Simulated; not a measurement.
# Ta2O5: the cost of one run

Computed with an electronic-structure code (DFT PBE, scalar-relativistic, plane waves, PAW, unless a step's input says otherwise).

3 further runs of the same task are left out: 3 set aside as unsound or not needed. Runs told in other sessions of the task aren't counted.

**1. The system as given**

It takes space group I4/mmm (No. 139, tetragonal). Conventional cell: a = 5.283 Å, b = 5.283 Å, c = 9.618 Å, α = 90.00°, β = 90.00°, γ = 90.00°. Around Ta (site symmetry 4mm) lie 5 O at 1.90 to 1.94 Å. O (site symmetry 4/mmm) has 2 Ta at 1.90 Å in its first shell of neighbours. Around O (site symmetry 2/m) lie 2 Ta at 1.94 Å.

Coordinates:

```cif
data_structure
_symmetry_space_group_name_H-M 'I4/mmm'
_symmetry_Int_Tables_number 139
_cell_length_a 5.2830
_cell_length_b 5.2830
_cell_length_c 9.6177
_cell_angle_alpha 90.000
_cell_angle_beta 90.000
_cell_angle_gamma 90.000
_cell_volume 268.44
loop_
_atom_site_label
_atom_site_type_symbol
_atom_site_symmetry_multiplicity
_atom_site_Wyckoff_symbol
_atom_site_fract_x
_atom_site_fract_y
_atom_site_fract_z
_atom_site_occupancy
Ta1 Ta 4 e 0.00000 0.00000 0.19725 1
O1 O 2 a 0.00000 0.00000 0.00000 1
O2 O 8 f 0.75000 0.25000 0.25000 1
```

It goes back to an entry of the Materials Project, which need not be the stable form.

It is the result of an earlier relaxation at this level (volume 19.17 Å³/atom; gap on the mesh: 1.72 eV).

**2. What is varied**

The energy is mapped over a normal mode and a strain (zone-centre modes of the cell shown) (x along [1 0 0], y along [0 1 0], z along [0 0 1] of the conventional cell).

- amplitude of mode 1 (176i cm⁻¹), largest displacement in the unstrained cell: 7 values from −0.524 to 0.524 Å
- equal normal strain along x and y: 7 values from −4.00 to 4.00 %

Nothing else is relaxed (the pattern is fixed in fractional coordinates). Energies count from the relaxed high-symmetry cell. Points are written as (first, second).

The modes come from a phonon run on the reference cell, made beforehand.

The patterns, per unit of each coordinate (Å):

```
atom      x1      y1      z1
 Ta1   0.000   0.000   0.000
 Ta2   0.000   0.000   0.000
  O3   0.000   0.000   0.000
  O4   0.265  -0.265   0.927
  O5  -0.265   0.265   0.927
  O6  -0.265  -0.265  -0.927
  O7   0.265   0.265  -0.927
```

**3. Grid point (−0.349 Å, −4.00 %)**

Input file input.yaml:

```yaml
crystal:
  lattice:
    - [-2.5358639916, 2.5358639916, 4.8088646817]
    - [2.5358639916, -2.5358639916, 4.8088646817]
    - [2.5358639916, 2.5358639916, -4.8088646817]
  atoms:
    - { symbol: Ta, position: [0.1972463128, 0.1972463128, 0.0] }
    - { symbol: Ta, position: [0.8027536872, 0.8027536872, 0.0] }
    - { symbol: O, position: [0.0, 0.0, 0.0] }
    - { symbol: O, position: [0.4838152696, -0.0511745343, 0.0] }
    - { symbol: O, position: [-0.0511745343, 0.4838152696, 0.0] }
    - { symbol: O, position: [0.0511745343, 0.0511745343, 0.534989804] }
    - { symbol: O, position: [0.5161847304, 0.5161847304, 0.465010196] }
basis:
  ecutwfc: 520.0
kpoints:
  mp_grid: { grid: [8, 8, 8] }
hamiltonian:
  xc: pbe
  pseudopotentials: { kind: paw, paw: { folder: soft_1 } }
scf:
  occupations: { method: gaussian, width: 0.05 }
output:
  forces: true
  stress: true
  eigenvalues: true
```

The run is started by

```sh
> dft run input.yaml --threads 2 --pin off --max-ram 4096MiB --backend cpu --events-out ev --progress --plain --runs-dir out
```

What time and memory should one allow on 2 threads of Arm Neoverse N1, shared host?

About 28 s, with a peak of 0.55 GiB.
